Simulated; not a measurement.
Run this with the program's Python interface and show what comes out.

`ba2cd.yaml`
```yaml
crystal:
  lattice:
    - [-2.136, 2.136, 7.6]
    - [2.136, -2.136, 7.6]
    - [2.136, 2.136, -7.6]
  atoms:
    - { symbol: Ba, position: [0.37, 0.37, 0.0] }
    - { symbol: Ba, position: [0.63, 0.63, 0.0] }
    - { symbol: Cd, position: [0.0, 0.0, 0.0] }
kpoints:
  mp_grid: { grid: [8, 8, 8] }
hamiltonian:
  xc: pbesol
scf:
  occupations: { method: gaussian, width: 0.05 }
basis:
  ecutwfc: 510
output:
  stress: true
  eigenvalues: true
phonons:
  method: fd
  supercell: [2, 2, 2]
```

`convert.py`
```python
"""Turn an input file for Ba2Cd into a chain of calls."""

import dft as az

calculation = az.Calculation.from_yaml("ba2cd.yaml")
print(calculation.to_python())
```

```console
$ python convert.py
(
    az.Lattice.of(((-2.136, 2.136, 7.6), (2.136, -2.136, 7.6), (2.136, 2.136, -7.6)))
    .atom("Ba", (0.37, 0.37, 0.0))
    .atom("Ba", (0.63, 0.63, 0.0))
    .atom("Cd", (0.0, 0.0, 0.0))
    .calculation()
    .basis(cutoff=510.0)
    .kpoints(8, 8, 8)
    .functional("pbesol")
    .occupations(method="gaussian", width=0.05)
    .phonons(method="fd", supercell=(2, 2, 2))
    .stress()
    .band_table(publish=True)
)
```

The input is only written out: it wasn't run, and its settings aren't tested.

The run behind this (3 atoms in its input) took 0.4 s (wall time) on one thread of Intel Xeon Platinum 8488C (Sapphire Rapids). The host was shared, and the program was a development build.
